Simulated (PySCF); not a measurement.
# PbI: the SCF solver's settings

The same problem is solved with other solver options, one edit a run.

The runs use PySCF 2.14.0; each script names its method and basis.

6 further runs of the same task are left out: 3 for a known fault of the program, 3 that didn't finish.

## 1. Where the work starts

PbI: 2 atoms, charge 0, spin multiplicity 2.

Bond lengths: Pb1–I2 2.705 Å.

## 2. Base script

input.py

```python
from pyscf import gto, dft

mol = gto.M(
    atom='Pb 0 0 0; I 0 0 2.705',
    basis='sbkjc',
    ecp={'Pb': 'sbkjc', 'I': 'sbkjc'},
    charge=0,
    spin=1,
    verbose=4,
)
mf = dft.UKS(mol, xc='m06')
mf.kernel()
mf.dip_moment()
print('orbital energies (hartree):', [e[max(0, n-3):n+3].round(4) for e, n in zip(mf.mo_energy, mol.nelec)])
```

Started as:

```bash
$ OMP_NUM_THREADS=1 python input.py
```

The log of this run is left out.

It gives: E(SCF) = -14.923891 Eh, 13 cycles, ⟨S²⟩ = 0.750, μ = 2.64 D.

The bond length is a typed value, not an optimised one.

## 3. Damping 0.5

Run 1 changes damping: none → 0.5.

input.py: that of step 2 with these lines changed.

```diff
@@ -11,2 +11,4 @@
 mf = dft.UKS(mol, xc='m06')
+mf.damp = 0.5
+mf.diis_start_cycle = 8
 mf.kernel()
```

Started as:

```bash
$ OMP_NUM_THREADS=1 python input.py
```

Standard output:

```text
PySCF version 2.14.0

[INPUT] verbose = 4
[INPUT] num. atoms = 2
[INPUT] num. electrons = 11
[INPUT] charge = 0
[INPUT] spin (= nelec alpha-beta = 2S) = 1
[INPUT] symmetry False subgroup None
[INPUT] Mole.unit = angstrom
[INPUT] Symbol           X                Y                Z      unit          X                Y                Z       unit  Magmom
[INPUT]  1 Pb     0.000000000000   0.000000000000   0.000000000000 AA    0.000000000000   0.000000000000   0.000000000000 Bohr   0.0
[INPUT]  2 I      0.000000000000   0.000000000000   2.705000000000 AA    0.000000000000   0.000000000000   5.111709166948 Bohr   0.0

nuclear repulsion = 5.47761992819224
number of shells = 8
number of NR pGTOs = 40
number of NR cGTOs = 16
basis = sbkjc
ecp = {'Pb': 'sbkjc', 'I': 'sbkjc'}

******** <class 'pyscf.dft.uks.UKS'> ********
method = UKS
initial guess = minao
damping factor = 0.5
level_shift factor = 0
DIIS = <class 'pyscf.scf.diis.CDIIS'>
diis_start_cycle = 8
diis_space = 8
diis_damp = 0
SCF conv_tol = 1e-09
SCF conv_tol_grad = None
SCF max_cycles = 50
direct_scf = True
direct_scf_tol = 1e-13
number electrons alpha = 6  beta = 5
XC library pyscf.dft.libxc version 7.0.0
    S. Lehtola, C. Steigemann, M. J.T. Oliveira, and M. A.L. Marques.,  SoftwareX 7, 1–5 (2018)
XC functionals = m06
    Y. Zhao and D. G. Truhlar.,  Theor. Chem. Acc. 120, 215 (2008)
    Y. Zhao and D. G. Truhlar.,  Theor. Chem. Acc. 120, 215 (2008)
radial grids:
    Treutler-Ahlrichs [JCP 102, 346 (1995); DOI:10.1063/1.469408] (M4) radial grids

becke partition: Becke, JCP 88, 2547 (1988); DOI:10.1063/1.454033
pruning grids: <function nwchem_prune>
grids dens level: 3
symmetrized grids: False
atomic radii adjust function: <function treutler_atomic_radii_adjust>
small_rho_cutoff = 0
Set gradient conv threshold to 3.16228e-05
tot grids = 45192
init E= -14.6118624710671

[... the frontier-level lines of each cycle are left out ...]

cycle= 1 E= -14.8920208296037  delta_E= -0.28  |g|= 0.154  |ddm|= 1.82
cycle= 2 E= -14.9209515408422  delta_E= -0.0289  |g|= 0.0367  |ddm|= 0.399
cycle= 3 E= -14.9235324155327  delta_E= -0.00258  |g|= 0.0139  |ddm|= 0.136
cycle= 4 E= -14.9238272800978  delta_E= -0.000295  |g|= 0.00475  |ddm|= 0.0415
cycle= 5 E= -14.9238754580241  delta_E= -4.82e-05  |g|= 0.00222  |ddm|= 0.018
cycle= 6 E= -14.9238860630053  delta_E= -1.06e-05  |g|= 0.00112  |ddm|= 0.00782
cycle= 7 E= -14.9238890307475  delta_E= -2.97e-06  |g|= 0.000629  |ddm|= 0.00397
cycle= 8 E= -14.9238904698897  delta_E= -1.44e-06  |g|= 0.000154  |ddm|= 0.00423
cycle= 9 E= -14.923890558504  delta_E= -8.86e-08  |g|= 5.32e-05  |ddm|= 0.000824
cycle= 10 E= -14.923890566053  delta_E= -7.55e-09  |g|= 4.81e-05  |ddm|= 0.000324
cycle= 11 E= -14.9238905703595  delta_E= -4.31e-09  |g|= 1.4e-05  |ddm|= 0.000181
cycle= 12 E= -14.9238905718804  delta_E= -1.52e-09  |g|= 6.27e-06  |ddm|= 0.000132
cycle= 13 E= -14.9238905734862  delta_E= -1.61e-09  |g|= 6.2e-06  |ddm|= 0.000163
cycle= 14 E= -14.9238905749756  delta_E= -1.49e-09  |g|= 6.2e-06  |ddm|= 0.000152
cycle= 15 E= -14.9238905758014  delta_E= -8.26e-10  |g|= 6.2e-06  |ddm|= 8.42e-05
Extra cycle  E= -14.9238905771911  delta_E= -1.39e-09  |g|= 6.2e-06  |ddm|= 0.000142
converged SCF energy = -14.9238905771911  <S^2> = 0.75037733  2S+1 = 2.0003773
Dipole moment(X, Y, Z, Debye):  0.00000, -0.00000, -2.64452
orbital energies (hartree): [array([-0.287 , -0.2843, -0.1666, -0.114 , -0.0385,  0.0581]), array([-0.2905, -0.2846, -0.2784, -0.1151, -0.1029, -0.035 ])]
```

Wall time 2.5 s (1 thread of Arm Neoverse V2, shared host).

This run: E(SCF) = -14.923891 Eh (no change), 15 cycles, ⟨S²⟩ = 0.750, μ = 2.64 D.

The script also starts DIIS later, which adds to the count of cycles.

## 4. Convergence threshold 0.001 hartree

Run 2 changes convergence threshold: default → 0.001 hartree.

input.py: that of step 2 with these lines changed.

```diff
@@ -11,2 +11,3 @@
 mf = dft.UKS(mol, xc='m06')
+mf.conv_tol = 0.001
 mf.kernel()
```

Started as:

```bash
$ OMP_NUM_THREADS=1 python input.py
```

Standard output:

```text
PySCF version 2.14.0

[INPUT] verbose = 4
[INPUT] num. atoms = 2
[INPUT] num. electrons = 11
[INPUT] charge = 0
[INPUT] spin (= nelec alpha-beta = 2S) = 1
[INPUT] symmetry False subgroup None
[INPUT] Mole.unit = angstrom
[INPUT] Symbol           X                Y                Z      unit          X                Y                Z       unit  Magmom
[INPUT]  1 Pb     0.000000000000   0.000000000000   0.000000000000 AA    0.000000000000   0.000000000000   0.000000000000 Bohr   0.0
[INPUT]  2 I      0.000000000000   0.000000000000   2.705000000000 AA    0.000000000000   0.000000000000   5.111709166948 Bohr   0.0

nuclear repulsion = 5.47761992819224
number of shells = 8
number of NR pGTOs = 40
number of NR cGTOs = 16
basis = sbkjc
ecp = {'Pb': 'sbkjc', 'I': 'sbkjc'}

******** <class 'pyscf.dft.uks.UKS'> ********
method = UKS
initial guess = minao
damping factor = 0
level_shift factor = 0
DIIS = <class 'pyscf.scf.diis.CDIIS'>
diis_start_cycle = 1
diis_space = 8
diis_damp = 0
SCF conv_tol = 0.001
SCF conv_tol_grad = None
SCF max_cycles = 50
direct_scf = True
direct_scf_tol = 1e-13
number electrons alpha = 6  beta = 5
XC library pyscf.dft.libxc version 7.0.0
    S. Lehtola, C. Steigemann, M. J.T. Oliveira, and M. A.L. Marques.,  SoftwareX 7, 1–5 (2018)
XC functionals = m06
    Y. Zhao and D. G. Truhlar.,  Theor. Chem. Acc. 120, 215 (2008)
    Y. Zhao and D. G. Truhlar.,  Theor. Chem. Acc. 120, 215 (2008)
radial grids:
    Treutler-Ahlrichs [JCP 102, 346 (1995); DOI:10.1063/1.469408] (M4) radial grids

becke partition: Becke, JCP 88, 2547 (1988); DOI:10.1063/1.454033
pruning grids: <function nwchem_prune>
grids dens level: 3
symmetrized grids: False
atomic radii adjust function: <function treutler_atomic_radii_adjust>
small_rho_cutoff = 0
Set gradient conv threshold to 0.0316228
tot grids = 45192
init E= -14.6118624710671

[... the frontier-level lines of each cycle are left out ...]

cycle= 1 E= -14.8920208296037  delta_E= -0.28  |g|= 0.154  |ddm|= 1.82
cycle= 2 E= -14.9079732433817  delta_E= -0.016  |g|= 0.111  |ddm|= 0.722
cycle= 3 E= -14.9212093436299  delta_E= -0.0132  |g|= 0.0425  |ddm|= 0.341
cycle= 4 E= -14.923880227475  delta_E= -0.00267  |g|= 0.00177  |ddm|= 0.103
cycle= 5 E= -14.9238899517129  delta_E= -9.72e-06  |g|= 0.000475  |ddm|= 0.0118
Extra cycle  E= -14.9238901868413  delta_E= -2.35e-07  |g|= 0.000505  |ddm|= 0.00284
converged SCF energy = -14.9238901868413  <S^2> = 0.75036592  2S+1 = 2.0003659
Dipole moment(X, Y, Z, Debye):  0.00000,  0.00000, -2.62872
orbital energies (hartree): [array([-0.2868, -0.2842, -0.1666, -0.1141, -0.0386,  0.0581]), array([-0.2904, -0.2844, -0.2783, -0.1152, -0.1029, -0.035 ])]
```

It took 1.4 s on 1 thread of Arm Neoverse V2, shared host.

This run: E(SCF) = -14.923890 Eh (no change), 5 cycles, ⟨S²⟩ = 0.750, μ = 2.63 D.

## 5. Smearing width 0.005 hartree

Run 3 changes smearing width: none → 0.005 hartree.

input.py: that of step 2 with these lines changed.

```diff
@@ -1,2 +1,2 @@
-from pyscf import gto, dft
+from pyscf import gto, dft, scf
 
@@ -11,2 +11,3 @@
 mf = dft.UKS(mol, xc='m06')
+mf = scf.addons.smearing_(mf, sigma=0.005, method='fermi')
 mf.kernel()
```

Started as:

```bash
$ OMP_NUM_THREADS=1 python input.py
```

Standard output:

```text
PySCF version 2.14.0

[INPUT] verbose = 4
[INPUT] num. atoms = 2
[INPUT] num. electrons = 11
[INPUT] charge = 0
[INPUT] spin (= nelec alpha-beta = 2S) = 1
[INPUT] symmetry False subgroup None
[INPUT] Mole.unit = angstrom
[INPUT] Symbol           X                Y                Z      unit          X                Y                Z       unit  Magmom
[INPUT]  1 Pb     0.000000000000   0.000000000000   0.000000000000 AA    0.000000000000   0.000000000000   0.000000000000 Bohr   0.0
[INPUT]  2 I      0.000000000000   0.000000000000   2.705000000000 AA    0.000000000000   0.000000000000   5.111709166948 Bohr   0.0

nuclear repulsion = 5.47761992819224
number of shells = 8
number of NR pGTOs = 40
number of NR cGTOs = 16
basis = sbkjc
ecp = {'Pb': 'sbkjc', 'I': 'sbkjc'}

******** <class 'pyscf.scf.smearing.SmearingUKS'> ********
method = SmearingUKS
initial guess = minao
damping factor = 0
level_shift factor = 0
DIIS = <class 'pyscf.scf.diis.CDIIS'>
diis_start_cycle = 1
diis_space = 8
diis_damp = 0
SCF conv_tol = 1e-09
SCF conv_tol_grad = None
SCF max_cycles = 50
direct_scf = True
direct_scf_tol = 1e-13
number electrons alpha = 6  beta = 5
XC library pyscf.dft.libxc version 7.0.0
    S. Lehtola, C. Steigemann, M. J.T. Oliveira, and M. A.L. Marques.,  SoftwareX 7, 1–5 (2018)
XC functionals = m06
    Y. Zhao and D. G. Truhlar.,  Theor. Chem. Acc. 120, 215 (2008)
    Y. Zhao and D. G. Truhlar.,  Theor. Chem. Acc. 120, 215 (2008)
radial grids:
    Treutler-Ahlrichs [JCP 102, 346 (1995); DOI:10.1063/1.469408] (M4) radial grids

becke partition: Becke, JCP 88, 2547 (1988); DOI:10.1063/1.454033
pruning grids: <function nwchem_prune>
grids dens level: 3
symmetrized grids: False
atomic radii adjust function: <function treutler_atomic_radii_adjust>
small_rho_cutoff = 0
Set gradient conv threshold to 3.16228e-05
tot grids = 45192
init E= -14.6118624710671
    sigma = 0.005  Optimized mu = -0.0835979985805  entropy = 2.24935122818
    Total E(T) = -14.8727965407553  Free energy = -14.8840432968962  E0 = -14.8784199188258
cycle= 1 E= -14.8727965407553  delta_E= -0.261  |g|= 0.192  |ddm|= 1.69
    sigma = 0.005  Optimized mu = -0.145224880989  entropy = 2.24934169358
    Total E(T) = -14.8847594711267  Free energy = -14.8960061795946  E0 = -14.8903828253607
cycle= 2 E= -14.8847594711267  delta_E= -0.012  |g|= 0.161  |ddm|= 0.619
    sigma = 0.005  Optimized mu = -0.139958132455  entropy = 2.2493407446
    Total E(T) = -14.8991289575573  Free energy = -14.9103756612803  E0 = -14.9047523094188
cycle= 3 E= -14.8991289575573  delta_E= -0.0144  |g|= 0.0552  |ddm|= 0.319
    sigma = 0.005  Optimized mu = -0.127920211105  entropy = 2.24934099633
    Total E(T) = -14.9009003355129  Free energy = -14.9121470404946  E0 = -14.9065236880038
cycle= 4 E= -14.9009003355129  delta_E= -0.00177  |g|= 0.00217  |ddm|= 0.0816
    sigma = 0.005  Optimized mu = -0.127360986371  entropy = 2.24934098457
    Total E(T) = -14.9009048402241  Free energy = -14.9121515451469  E0 = -14.9065281926855
cycle= 5 E= -14.9009048402241  delta_E= -4.5e-06  |g|= 0.00053  |ddm|= 0.00493
    sigma = 0.005  Optimized mu = -0.127359398047  entropy = 2.24934098649
    Total E(T) = -14.9009050071727  Free energy = -14.9121517121051  E0 = -14.9065283596389
cycle= 6 E= -14.9009050071727  delta_E= -1.67e-07  |g|= 3.71e-05  |ddm|= 0.000943
    sigma = 0.005  Optimized mu = -0.127370420232  entropy = 2.24934098603
    Total E(T) = -14.9009050083494  Free energy = -14.9121517132795  E0 = -14.9065283608145
cycle= 7 E= -14.9009050083494  delta_E= -1.18e-09  |g|= 3.06e-06  |ddm|= 9.2e-05
    sigma = 0.005  Optimized mu = -0.127370463909  entropy = 2.249340986
    Total E(T) = -14.9009050083552  Free energy = -14.9121517132851  E0 = -14.9065283608201
cycle= 8 E= -14.9009050083552  delta_E= -5.76e-12  |g|= 3.65e-07  |ddm|= 6.46e-06
    sigma = 0.005  Optimized mu = -0.12737032265  entropy = 2.249340986
    Total E(T) = -14.9009050083552  Free energy = -14.9121517132852  E0 = -14.9065283608202
Extra cycle  E= -14.9009050083552  delta_E= -2.13e-14  |g|= 5.92e-08  |ddm|= 7.22e-07
converged SCF energy = -14.9009050083552  <S^2> = -7.1054274e-15  2S+1 = 1
Dipole moment(X, Y, Z, Debye):  0.00000,  0.00000, -2.51787
orbital energies (hartree): [array([-0.2857, -0.2857, -0.1219, -0.1219, -0.0358,  0.0763]), array([-0.2982, -0.2857, -0.2857, -0.1219, -0.1219, -0.0358])]
```

It took 1.8 s on 1 thread of Arm Neoverse V2, shared host.

This run: E(SCF) = -14.900905 Eh, 8 cycles, ⟨S²⟩ = 0.000, μ = 2.52 D.

Smearing with one chemical potential does not keep the typed spin. The energy is that at the smeared occupations, without the entropy term. Smearing with one chemical potential need not keep the typed spin, and ⟨S²⟩ has no meaning at fractional occupations. Both spins end with the same levels: the smearing has lost the typed open shell.

## 6. Initial guess 1e

Run 4 changes initial guess: minao → 1e.

input.py: that of step 2 with these lines changed.

```diff
@@ -11,2 +11,3 @@
 mf = dft.UKS(mol, xc='m06')
+mf.init_guess = '1e'
 mf.kernel()
```

Started as:

```bash
$ OMP_NUM_THREADS=1 python input.py
```

Standard output:

```text
PySCF version 2.14.0

[INPUT] verbose = 4
[INPUT] num. atoms = 2
[INPUT] num. electrons = 11
[INPUT] charge = 0
[INPUT] spin (= nelec alpha-beta = 2S) = 1
[INPUT] symmetry False subgroup None
[INPUT] Mole.unit = angstrom
[INPUT] Symbol           X                Y                Z      unit          X                Y                Z       unit  Magmom
[INPUT]  1 Pb     0.000000000000   0.000000000000   0.000000000000 AA    0.000000000000   0.000000000000   0.000000000000 Bohr   0.0
[INPUT]  2 I      0.000000000000   0.000000000000   2.705000000000 AA    0.000000000000   0.000000000000   5.111709166948 Bohr   0.0

nuclear repulsion = 5.47761992819224
number of shells = 8
number of NR pGTOs = 40
number of NR cGTOs = 16
basis = sbkjc
ecp = {'Pb': 'sbkjc', 'I': 'sbkjc'}

******** <class 'pyscf.dft.uks.UKS'> ********
method = UKS
initial guess = 1e
damping factor = 0
level_shift factor = 0
DIIS = <class 'pyscf.scf.diis.CDIIS'>
diis_start_cycle = 1
diis_space = 8
diis_damp = 0
SCF conv_tol = 1e-09
SCF conv_tol_grad = None
SCF max_cycles = 50
direct_scf = True
direct_scf_tol = 1e-13
number electrons alpha = 6  beta = 5
XC library pyscf.dft.libxc version 7.0.0
    S. Lehtola, C. Steigemann, M. J.T. Oliveira, and M. A.L. Marques.,  SoftwareX 7, 1–5 (2018)
XC functionals = m06
    Y. Zhao and D. G. Truhlar.,  Theor. Chem. Acc. 120, 215 (2008)
    Y. Zhao and D. G. Truhlar.,  Theor. Chem. Acc. 120, 215 (2008)
radial grids:
    Treutler-Ahlrichs [JCP 102, 346 (1995); DOI:10.1063/1.469408] (M4) radial grids

becke partition: Becke, JCP 88, 2547 (1988); DOI:10.1063/1.454033
pruning grids: <function nwchem_prune>
grids dens level: 3
symmetrized grids: False
atomic radii adjust function: <function treutler_atomic_radii_adjust>
small_rho_cutoff = 0
Set gradient conv threshold to 3.16228e-05
Initial guess from hcore.

[... the frontier-level lines of each cycle are left out ...]

tot grids = 45192
init E= -13.8897226085493
cycle= 1 E= -11.0861813281746  delta_E=  2.8  |g|= 1.07  |ddm|= 5.55

cycle= 2 E= -11.3439613698469  delta_E= -0.258  |g|= 0.804  |ddm|=   10
cycle= 3 E= -14.7043572437436  delta_E= -3.36  |g|= 0.408  |ddm|= 9.11
cycle= 4 E= -14.8612865280663  delta_E= -0.157  |g|= 0.211  |ddm|= 0.689
cycle= 5 E= -14.9100467965118  delta_E= -0.0488  |g|= 0.0959  |ddm|= 0.256
cycle= 6 E= -14.9226489574038  delta_E= -0.0126  |g|= 0.0288  |ddm|= 0.203
cycle= 7 E= -14.9238668332652  delta_E= -0.00122  |g|= 0.00249  |ddm|= 0.0686
cycle= 8 E= -14.9238895435369  delta_E= -2.27e-05  |g|= 0.000571  |ddm|= 0.0131
cycle= 9 E= -14.9238913963194  delta_E= -1.85e-06  |g|= 0.000158  |ddm|= 0.00426
cycle= 10 E= -14.9238914530517  delta_E= -5.67e-08  |g|= 2e-05  |ddm|= 0.000658
cycle= 11 E= -14.9238914548769  delta_E= -1.83e-09  |g|= 5.71e-06  |ddm|= 0.000145
cycle= 12 E= -14.9238914556348  delta_E= -7.58e-10  |g|= 4.21e-06  |ddm|= 0.000109
Extra cycle  E= -14.9238914562699  delta_E= -6.35e-10  |g|= 4.19e-06  |ddm|= 9.58e-05
converged SCF energy = -14.9238914562699  <S^2> = 0.75037736  2S+1 = 2.0003773
Dipole moment(X, Y, Z, Debye):  0.00000,  0.00000, -2.64455
orbital energies (hartree): [array([-0.287 , -0.2843, -0.1666, -0.114 , -0.0385,  0.0581]), array([-0.2905, -0.2846, -0.2784, -0.1151, -0.1029, -0.035 ])]
```

It took 2.2 s on 1 thread of Arm Neoverse V2, shared host.

Outcome: E(SCF) = -14.923891 Eh (no change), 12 cycles, ⟨S²⟩ = 0.750, μ = 2.64 D.

## 7. Comparison

| run | E(SCF) (hartree) | from base (eV) | cycles | gap, α spin (eV) | SCF dipole (D) |
| --- | --- | --- | --- | --- | --- |
| base | -14.923891 | 0 | 13 | 1.43 | 2.64 |
| damping 0.5 | -14.923891 | 0.0000 | 15 | 1.43 | 2.64 |
| convergence threshold 0.001 hartree | -14.923890 | 0.0000 | 5 | 1.43 | 2.63 |
| smearing width 0.005 hartree | -14.900905 | not comparable | 8 | n/a | 2.52 |
| initial guess 1e | -14.923891 | 0.0000 | 12 | 1.43 | 2.64 |

Wall time on 1 thread of Arm Neoverse V2, shared host, start-up included: base 2.3 s; damping 0.5 2.5 s; convergence threshold 0.001 hartree 1.4 s; smearing width 0.005 hartree 1.8 s; initial guess 1e 2.2 s.

Distance from each run's final energy (log10 hartree) by cycle:

| run | cycle 1 | cycle 2 | cycle 3 | cycle 5 | cycle 8 | cycle 12 |
| --- | --- | --- | --- | --- | --- | --- |
| base | -1.5 | -1.8 | -2.6 | -6.2 | -8.1 | -8.6 |
| damping 0.5 | -1.5 | -2.5 | -3.4 | -4.8 | -7.0 | -8.3 |
| convergence threshold 0.001 hartree | -1.5 | -1.8 | -2.6 | -6.6 | done | done |
| smearing width 0.005 hartree | -1.6 | -1.8 | -2.8 | -6.8 | < -11 | done |
| initial guess 1e | 0.6 | 0.6 | -0.7 | -1.9 | -5.7 | -9.2 |

What this shows: No change of the SCF energy comes from damping 0.5 or convergence threshold 0.001 hartree or initial guess 1e. 
